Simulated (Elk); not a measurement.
**GaN under changes of volume**

One of the cells (9.735 Å³/atom); the others are scaled copies at fixed shape and fractional positions:

```
Ga N
1.0
     0.00000    2.13524    2.13524
     2.13524    0.00000    2.13524
     2.13524    2.13524    0.00000
Ga N
1 1
Direct
  0.00000 0.00000 0.00000
  0.50000 0.50000 0.50000
```

Measurements of this composition are mostly on another form, of space group No. 186.

```yaml
Program: Elk 11.2.3 (patched build)
Functional: LDA
Potentials_or_basis: APW+lo converged
rgkmax: 10
k_mesh: 11 × 11 × 11
Occupations: fermi-dirac, width 0.05 eV
Spin: no spin polarisation
```

| volume (Å³/atom) | energy over the lowest point (meV/atom) | gap on the mesh (eV) |
| --- | --- | --- |
| 9.151 | 0.00 | 0.72 |
| 9.346 | 3.22 | 0.59 |
| 9.540 | 12.17 | 0.46 |
| 9.735 | 26.19 | 0.34 |
| 9.930 | ? | ? |
| 10.124 | 67.13 | 0.11 |
| 10.319 | 92.88 | none |

**Question.** What does the run at 9.930 Å³/atom give?

**Answer.** Energy over the lowest point 44.70 meV/atom; gap on the mesh 0.22 eV.

Worked out: A Birch-Murnaghan fit of order 3 (a polynomial in V^(-2/3)) to the other rows has its minimum at 9.15 Å³/atom, just outside them, with B0 = V·E''(V) = 256 GPa and B' = 5.3. It gives 44.78 meV/atom at 9.930 Å³/atom, against the run's 44.70.

Energies are extrapolated to zero smearing.

Caveats: some core charge leaks from the spheres; an odd mesh through Γ misses points on the zone boundary, where band edges often lie (some runs). Spin-orbit coupling on Ga is left out.

A gap of «none» marks a metal or a gap under the smearing width.

Cost: 7 timed runs behind this (LDA equation of state; inputs of 2 atoms) took 49 to 56 s of wall time each (median 52 s), on 2 threads of Arm Neoverse V1. Launch command: `OMP_NUM_THREADS=2 elk`. The hosts were shared with other jobs, which can slow a run.
